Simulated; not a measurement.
# LaReN3 (Pm-3m): melt, quench and glass, part 2 of 4

What does a liquid and a glass of the formula of LaReN3 (Pm-3m) look like? Random packing, a short run at 2805 K, a quench and a relaxation.

DFT PBEsol, scalar-relativistic, plane waves, PAW. Earlier steps stand in the parts before.

## Step 7: Frames from the trajectory

Extended XYZ, with forces in eV/Å:

```xyz
15
Lattice="5.926 0.000 0.000 0.000 5.926 0.000 0.000 0.000 5.926" Properties=species:S:1:pos:R:3:forces:R:3 pbc="T T T" time_fs=68.0 T=4550 dE=0.8578
La    0.621   -0.447    1.913    2.456    2.216    1.044
La    4.561    5.276    5.628   -0.537   -1.708   -1.116
La    3.712    2.628    2.849    0.150   -0.232   -0.535
N     1.690    3.825    3.160   -0.836   -2.599   -0.520
N    -0.707    3.724    4.154   -0.373   -0.656   -2.258
N     2.899    3.519   -0.060    1.712    0.725   -0.542
N     5.051    4.705    3.283   -1.220   -0.361    1.162
N     0.654    1.834    5.749    1.886    1.076    1.488
N     5.463    3.633    1.038   -1.134    0.483   -0.511
N     1.078    5.337   -0.412   -0.375   -0.526    0.242
N     3.219    0.770    4.415   -0.020    0.806   -2.400
N     4.017    1.043    1.002   -0.765    1.587    1.860
Re    2.816    1.741   -0.128   -3.601   -0.614    2.581
Re    0.690    2.550    1.794    1.273   -0.792    0.342
Re    1.047    3.627    5.005    1.383    0.594   -0.837
15
Lattice="5.926 0.000 0.000 0.000 5.926 0.000 0.000 0.000 5.926" Properties=species:S:1:pos:R:3:forces:R:3 pbc="T T T" time_fs=138.0 T=2190 dE=2.3923
La    0.858   -0.454    1.784   -0.278    2.347    3.503
La    4.651    5.258    5.615   -0.858    1.747    1.919
La    3.716    2.594    2.718    0.713   -0.603    1.603
N     1.670    3.212    3.118   -2.676    0.710    0.213
N    -0.567    3.668    4.255    2.522   -0.040   -2.258
N     3.404    3.479   -0.941   -4.367   -3.559    2.188
N     4.924    4.578    3.476    1.886   -0.702   -2.389
N     0.708    1.761    5.721    2.787   -0.069    0.148
N     4.957    3.251    0.894    1.477    0.627    3.187
N     0.965    5.363   -0.239    2.793   -3.930   -2.745
N     3.444    0.835    4.410    0.550   -1.897   -4.513
N     3.626    0.882    1.236   -2.646    0.432   -1.837
Re    2.740    1.652   -0.276   -1.661    2.395    4.860
Re    0.602    2.756    1.664   -0.351   -1.815   -3.255
Re    1.228    3.516    5.002    0.109    4.357   -0.625
15
Lattice="5.926 0.000 0.000 0.000 5.926 0.000 0.000 0.000 5.926" Properties=species:S:1:pos:R:3:forces:R:3 pbc="T T T" time_fs=206.0 T=2459 dE=1.2126
La    1.321   -0.196    2.079    0.491    3.726    1.777
La    4.427    4.929    5.621    1.421    3.949   -0.225
La    3.824    2.683    2.864    0.467   -2.901   -0.354
N     1.701    3.395    3.102   -0.181   -1.095    0.572
N    -0.382    3.790    4.097    1.284   -0.884    1.023
N     3.182    3.288   -0.897   -2.088   -2.699    1.113
N     5.568    4.361    2.938   -2.183   -0.103   -1.174
N     0.966    1.597    5.736   -5.434   -3.284    3.300
N     4.946    3.272    0.888   -0.013   -2.567    1.849
N     0.996    4.930    0.144    0.392   -3.955   -2.251
N     2.922    0.461    4.192    0.934    0.682    0.379
N     3.559    0.785    1.114   -0.429    0.596    2.323
Re    2.733    1.491   -0.288    5.442   -1.511   -2.870
Re    0.606    2.953    1.705   -0.324   -0.605   -2.876
Re    1.189    3.248    5.044    0.223   10.649   -2.585
15
Lattice="5.926 0.000 0.000 0.000 5.926 0.000 0.000 0.000 5.926" Properties=species:S:1:pos:R:3:forces:R:3 pbc="T T T" time_fs=274.0 T=3015 dE=0.7746
La    1.566   -0.112    2.452   -0.528   -0.719   -0.249
La    4.537    5.021    5.716    0.150   -1.775    1.488
La    3.808    2.580    2.712   -2.641   -2.624    1.759
N     1.630    3.204    3.173   -1.989   -1.012   -2.366
N    -0.195    4.082    4.135   -0.590    0.463   -0.455
N     3.086    3.394   -0.816    1.647   -2.811    0.109
N     5.359    4.017    2.955    1.013    3.161   -3.498
N     1.045    1.805    5.865    0.909   -5.614    0.748
N     4.828    2.621    0.748   -0.582    0.839    0.351
N     0.971    4.352    0.695    0.289    5.078    0.238
N     3.403    0.593    3.901   -0.537   -0.268    3.823
N     3.669    0.526    1.322   -2.984    1.128   -1.062
Re    2.902    1.278   -0.340   -0.302    4.853   -0.273
Re    0.553    2.830    1.561    1.223   -0.272    0.557
Re    1.191    3.432    5.012    4.921   -0.428   -1.170
15
Lattice="5.926 0.000 0.000 0.000 5.926 0.000 0.000 0.000 5.926" Properties=species:S:1:pos:R:3:forces:R:3 pbc="T T T" time_fs=342.0 T=3001 dE=-1.4525
La    1.592   -0.233    2.431   -0.948   -0.105    1.293
La    4.592    4.844    5.796    3.168   -0.767   -0.139
La    3.964    2.648    2.922   -1.067   -2.206    0.861
N     1.477    2.726    3.137   -0.668   -0.064   -4.166
N    -0.096    4.289    3.820   -1.317    1.789   -0.971
N     3.403    3.168   -0.933   -2.735   -1.524    2.277
N     5.318    4.399    2.336    3.164    0.134    5.178
N     1.073    1.350    6.150   -4.160   -0.989   -0.726
N     4.794    2.647    0.927   -0.297    0.221   -2.653
N     1.153    4.534    0.564   -0.159   -0.999   -0.666
N     3.362    0.556    4.200    0.117   -0.903    0.600
N     3.498    0.626    1.199    2.015   -2.174    5.168
Re    2.770    1.227   -0.167    2.740    5.619   -7.066
Re    0.603    2.746    1.412    1.269    2.122   -0.318
Re    1.460    3.388    4.813   -1.123   -0.155    1.327
15
Lattice="5.926 0.000 0.000 0.000 5.926 0.000 0.000 0.000 5.926" Properties=species:S:1:pos:R:3:forces:R:3 pbc="T T T" time_fs=412.0 T=3331 dE=-0.3914
La    1.443   -0.443    2.469    2.349    2.014   -0.291
La    4.778    4.974    6.032    4.205   -3.802   -2.830
La    4.332    2.630    3.144   -2.129   -1.406    1.930
N     1.980    2.844    2.797   -1.705    1.783    0.062
N    -0.149    4.379    3.786   -2.197    1.003   -0.784
N     3.191    2.987   -0.471    2.109   -2.456   -1.654
N     5.261    4.628    2.269    1.734   -1.848    3.800
N     0.983    0.961    6.408   -2.338   -0.178    0.326
N     4.980    2.614    0.922   -0.874   -0.127   -0.194
N     1.403    4.430    0.084   -3.029    2.674    4.671
N     2.874    0.290    4.271    1.796   -0.927   -0.389
N     3.652    0.380    1.256   -2.156    2.246    1.080
Re    2.658    1.052   -0.126   -0.028    4.577   -0.255
Re    0.711    2.715    1.277    2.336    0.486   -1.194
Re    1.538    3.313    4.714   -0.072   -4.039   -4.279
15
Lattice="5.926 0.000 0.000 0.000 5.926 0.000 0.000 0.000 5.926" Properties=species:S:1:pos:R:3:forces:R:3 pbc="T T T" time_fs=480.0 T=3097 dE=1.3193
La    1.681   -0.355    2.741   -0.196   -0.312   -2.793
La    5.070    4.696    5.852   -1.836    2.826    2.268
La    4.480    2.121    3.311   -1.164   -0.295   -3.752
N     2.142    2.762    2.626   -1.070   -0.077    2.511
N    -0.062    3.737    4.017   -0.629    4.143   -5.267
N     3.373    3.187   -0.907    1.082   -2.942    0.450
N     5.540    4.408    2.560    0.467   -2.082    3.267
N     1.213    1.012    6.198   -1.112   -1.769    0.023
N     5.177    2.668    0.847   -2.549   -0.464    1.445
N     1.404    4.253    0.236   -1.343    1.967    2.283
N     3.495   -0.142    3.958   -0.071    2.982    5.268
N     3.986    0.927    1.120   -2.275   -1.399   -3.517
Re    2.894    1.077   -0.457    3.709   -0.599    1.538
Re    0.944    2.626    1.186    1.305   -0.527   -0.030
Re    1.524    3.151    4.714    5.682   -1.454   -3.695
```

## Step 8: The quench, with velocities drawn anew

File input.yaml:

```yaml
crystal:
  lattice:
    - [5.9264335639, 0.0, 0.0]
    - [0.0, 5.9264335639, 0.0]
    - [0.0, 0.0, 5.9264335639]
  atoms:
    - { symbol: La, position: [0.2835726714, 0.940107977, 0.4624814593] }
    - { symbol: La, position: [0.8554505846, 0.7923569945, 0.9874822359] }
    - { symbol: La, position: [0.7560095628, 0.3578538686, 0.5587246937] }
    - { symbol: "N", position: [0.3613917408, 0.4661134984, 0.4431773089] }
    - { symbol: "N", position: [0.9895376245, 0.630552485, 0.6777697396] }
    - { symbol: "N", position: [0.5691364014, 0.5377111783, 0.8468836852] }
    - { symbol: "N", position: [0.934711107, 0.7437987354, 0.4320212705] }
    - { symbol: "N", position: [0.2047008886, 0.1708192891, 0.0457673519] }
    - { symbol: "N", position: [0.8735294434, 0.4502693938, 0.1428639608] }
    - { symbol: "N", position: [0.2368266918, 0.717707646, 0.0399029742] }
    - { symbol: "N", position: [0.5896607417, 0.9759830059, 0.6678075309] }
    - { symbol: "N", position: [0.6725603162, 0.1563414977, 0.1889893324] }
    - { symbol: Re, position: [0.4883977225, 0.1816501172, 0.9228350518] }
    - { symbol: Re, position: [0.1592377345, 0.4430580604, 0.2001745561] }
    - { symbol: Re, position: [0.2571198203, 0.5316696647, 0.7954047748] }
basis:
  ecutwfc: 420
kpoints:
  mp_grid: { grid: [1, 1, 1] }
hamiltonian:
  xc: pbesol
scf:
  occupations: { method: gaussian, width: 0.1 }
  convergence: { dr2_threshold: 1.0e-06 }
output:
  forces: true
  stress: true
  eigenvalues: true
md:
  timestep: 2.0
  n_steps: 240
  ensemble: nvt_langevin
  friction: 0.04
  temperature: 2805
  initial_velocities: maxwell_boltzmann
  seed: 653486
  temperature_schedule: [{ n_steps: 240, end_temperature: 300 }]
```

The run is started by

```
> dft run input.yaml --threads 8 --pin off --max-ram 14336MiB --backend cpu --events-out ev --progress --plain --runs-dir out
```

Log (excerpt; [...] marks lines left out):

```text
Warning: md: disabling space-group detection — thermal motion breaks the input geometry's symmetry, so no spatial operation reduces the k-mesh or symmetrises the density; time reversal is kept, so that k and −k are solved as one point where they differ and the mesh holds both, and exact [...]
Warning: scf.convergence.dr2_threshold = 1e-6 eV is looser than this run's default, which is 1e-7 eV or tighter. The error in the forces grows as the threshold's square root, so leave the key out unless less accurate forces are enough
Warning: output.stress: scf.convergence.dr2_threshold = 1e-6 eV is looser than the 1.5e-9 eV advised for a printed stress (1e-10 eV for each atom of the cell: 15). What an SCF threshold leaves in a stress goes as its square root, and in the free energy as the threshold itself, and one [...]
Warning: RAYON_NUM_THREADS=8 ignored (pool sized by the plan → 8); use --threads N
[...]
md step     0: t =     0.00 fs  T =  2618.0 K (target 2805.0 K)  F+E_penalty+E_count = -54101.64328194 eV  E_kin = 5.076040 eV  P_inst = 19.0049 GPa  (14 SCF iters)
[...]
md step     7: t =    14.00 fs  T =  4445.8 K (target 2737.2 K)  F+E_penalty+E_count = -54103.16870380 eV  E_kin = 8.619948 eV  P_inst = 24.0893 GPa  (9 SCF iters)
[...]
md step    14: t =    28.00 fs  T =  2694.5 K (target 2664.1 K)  F+E_penalty+E_count = -54103.32189958 eV  E_kin = 5.224350 eV  P_inst = 21.9870 GPa  (12 SCF iters)
[...]
md step    21: t =    42.00 fs  T =  3797.9 K (target 2591.0 K)  F+E_penalty+E_count = -54105.50102891 eV  E_kin = 7.363782 eV  P_inst = 21.2764 GPa  (11 SCF iters)
[...]
md step    27: t =    54.00 fs  T =  3028.3 K (target 2528.4 K)  F+E_penalty+E_count = -54105.63207428 eV  E_kin = 5.871547 eV  P_inst = 24.5125 GPa  (10 SCF iters)
md step    28: t =    56.00 fs  T =  3290.7 K (target 2518.0 K)  F+E_penalty+E_count = -54105.66384841 eV  E_kin = 6.380321 eV  P_inst = 24.3014 GPa  (9 SCF iters)
```

## Step 9: The output, continued: quench, thermostat set-point from 2805 to 300 K

The log, continued (excerpt; [...] marks lines left out):

```text
md step    29: t =    58.00 fs  T =  2694.1 K (target 2507.5 K)  F+E_penalty+E_count = -54105.62208006 eV  E_kin = 5.223570 eV  P_inst = 22.9602 GPa  (9 SCF iters)
[...]
md step    58: t =   116.00 fs  T =  1719.7 K (target 2204.8 K)  F+E_penalty+E_count = -54104.85936205 eV  E_kin = 3.334326 eV  P_inst = 16.2663 GPa  (8 SCF iters)
[...]
md step   145: t =   290.00 fs  T =  1882.9 K (target 1296.8 K)  F+E_penalty+E_count = -54106.86334400 eV  E_kin = 3.650793 eV  P_inst = 16.1847 GPa  (8 SCF iters)
md step   146: t =   292.00 fs  T =  1998.8 K (target 1286.3 K)  F+E_penalty+E_count = -54106.85486003 eV  E_kin = 3.875495 eV  P_inst = 17.1175 GPa  (8 SCF iters)
md step   147: t =   294.00 fs  T =  1807.5 K (target 1275.9 K)  F+E_penalty+E_count = -54106.85293689 eV  E_kin = 3.504607 eV  P_inst = 17.6416 GPa  (9 SCF iters)
```

## Step 10: The log goes on: quench, thermostat set-point from 2805 to 300 K

Output, continued (excerpt; [...] marks lines left out):

```text
md step   148: t =   296.00 fs  T =  1602.0 K (target 1265.5 K)  F+E_penalty+E_count = -54106.88272054 eV  E_kin = 3.106144 eV  P_inst = 17.7607 GPa  (9 SCF iters)
[...]
md step   171: t =   342.00 fs  T =  1567.1 K (target 1025.4 K)  F+E_penalty+E_count = -54107.57213407 eV  E_kin = 3.038385 eV  P_inst = 8.3372 GPa  (8 SCF iters)
[...]
  atom   7  N     -0.27398828     0.05876858     0.36210222
  atom   8  N      0.26785407     0.65560957     0.12476067
[...]
--- Stress (GPa, compression-positive) ---
        6.906532      -0.712201       0.483293
       -0.712202      12.248558      -4.097896
        0.483293      -4.097896       0.077040
  P = ⅓ Tr σ = 6.4107 GPa (64.107 kbar)
--- Band table (eV) ---
[...]
--- MD trajectory: 240 steps, t = 0.0 → 480.0 fs ---
  final state: T = 428.2 K   F+E_penalty+E_count = -54108.86449815 eV   E_kin = 0.830161 eV
```

It took 2.5 min on 8 threads of Arm Neoverse V1, shared host; peak memory 0.43 GiB.

## Step 11: Frames and traces

One step in 13; energies are changes from step 0; msd is the mean square displacement from the start, the centre of mass held:

```
time (fs)  T (K)  potential energy change (meV/atom)  pressure (GPa)  msd N (Å²)  msd Re (Å²)  msd La (Å²)
      0.0   2618                                 0.0            19.0       0.000        0.000        0.000
     26.0   2750                               -88.3            23.4       0.223        0.008        0.029
     52.0   3594                              -257.0            25.5       0.212        0.060        0.123
     78.0   2345                              -157.5            22.5       0.252        0.085        0.273
    104.0   1861                              -247.0            17.8       0.407        0.098        0.351
    130.0   1724                              -153.2            10.5       0.356        0.109        0.346
    156.0   1456                              -137.9            13.3       0.312        0.132        0.366
    182.0   1464                              -193.9            15.7       0.295        0.138        0.391
    208.0   1762                              -183.9            18.0       0.238        0.132        0.328
    234.0   1257                              -287.4            12.6       0.270        0.123        0.341
    260.0   2121                              -359.1            15.8       0.354        0.139        0.287
    286.0   1840                              -350.1            14.5       0.365        0.152        0.231
    312.0   1026                              -340.7            13.8       0.321        0.202        0.176
    338.0   1286                              -388.7             9.0       0.426        0.208        0.118
    364.0   1056                              -448.2             8.7       0.405        0.167        0.096
    390.0    897                              -439.9            10.2       0.384        0.138        0.096
    416.0    607                              -442.4             7.0       0.380        0.139        0.087
    442.0    635                              -465.1             5.4       0.374        0.161        0.082
    468.0    634                              -487.8             9.2       0.404        0.183        0.106
    480.0    428                              -481.4             6.8       0.415        0.175        0.105
```

time (fs), T (K) and a bar:
```
      0.0       2618 ###################
     20.0       2874 ######################
     42.0       3798 ##############################
     62.0       2432 ##################
     84.0       2414 ##################
    104.0       1861 #############
    126.0       2002 ##############
    146.0       1961 ##############
    166.0       1513 ##########
    188.0       1718 ###########
    208.0       1762 ############
    230.0       1719 ###########
    250.0       1784 ############
    272.0       1282 ########
    292.0       1999 ##############
    314.0       1131 ######
    334.0       1434 #########
    354.0       1076 ######
    376.0       1233 #######
    396.0        600 ##
    418.0        658 ##
    438.0        686 ##
    460.0        537 #
    480.0        428
```

Bonds that form or break, judged by distance (formed within 1.15 times the sum of covalent radii and held on average over 12 fs, broken when stretched by half; pairs already stretched at the start don't count as bonds):

```
time (fs)   bond  event
    248.0  N6–N9  forms
```

Pair distribution over the second half of the run:

```
r (Å)  g N–N  g La–N  g N–Re
 0.68   0.00    0.00    0.00
 0.84   0.00    0.00    0.00
 1.00   0.00    0.00    0.00
 1.16   0.17    0.00    0.00
 1.32   2.11    0.00    0.00
 1.48   0.75    0.00    0.00
 1.64   0.07    0.00    0.22
 1.80   0.01    0.00    3.62
 1.96   0.02    0.01    6.14
 2.12   0.07    0.34    1.90
 2.28   0.40    2.41    0.49
 2.44   0.65    4.13    0.39
 2.60   1.00    3.28    0.10
 2.76   1.68    1.86    0.42
 2.92   2.01    0.63    1.22
```

First peaks of g(r) that rise above 1 (not always the tallest), and, where a minimum follows, the mean number of second-named atoms round a first-named one up to the next minimum:

```
pair  peak (Å)  height  minimum (Å)  neighbours
 N–N      1.32     2.1         1.88         0.4
La–N      2.44     4.1            -           -
N–Re      1.96     6.1         2.60         1.4
```

(Continued in part 3 of 4.)
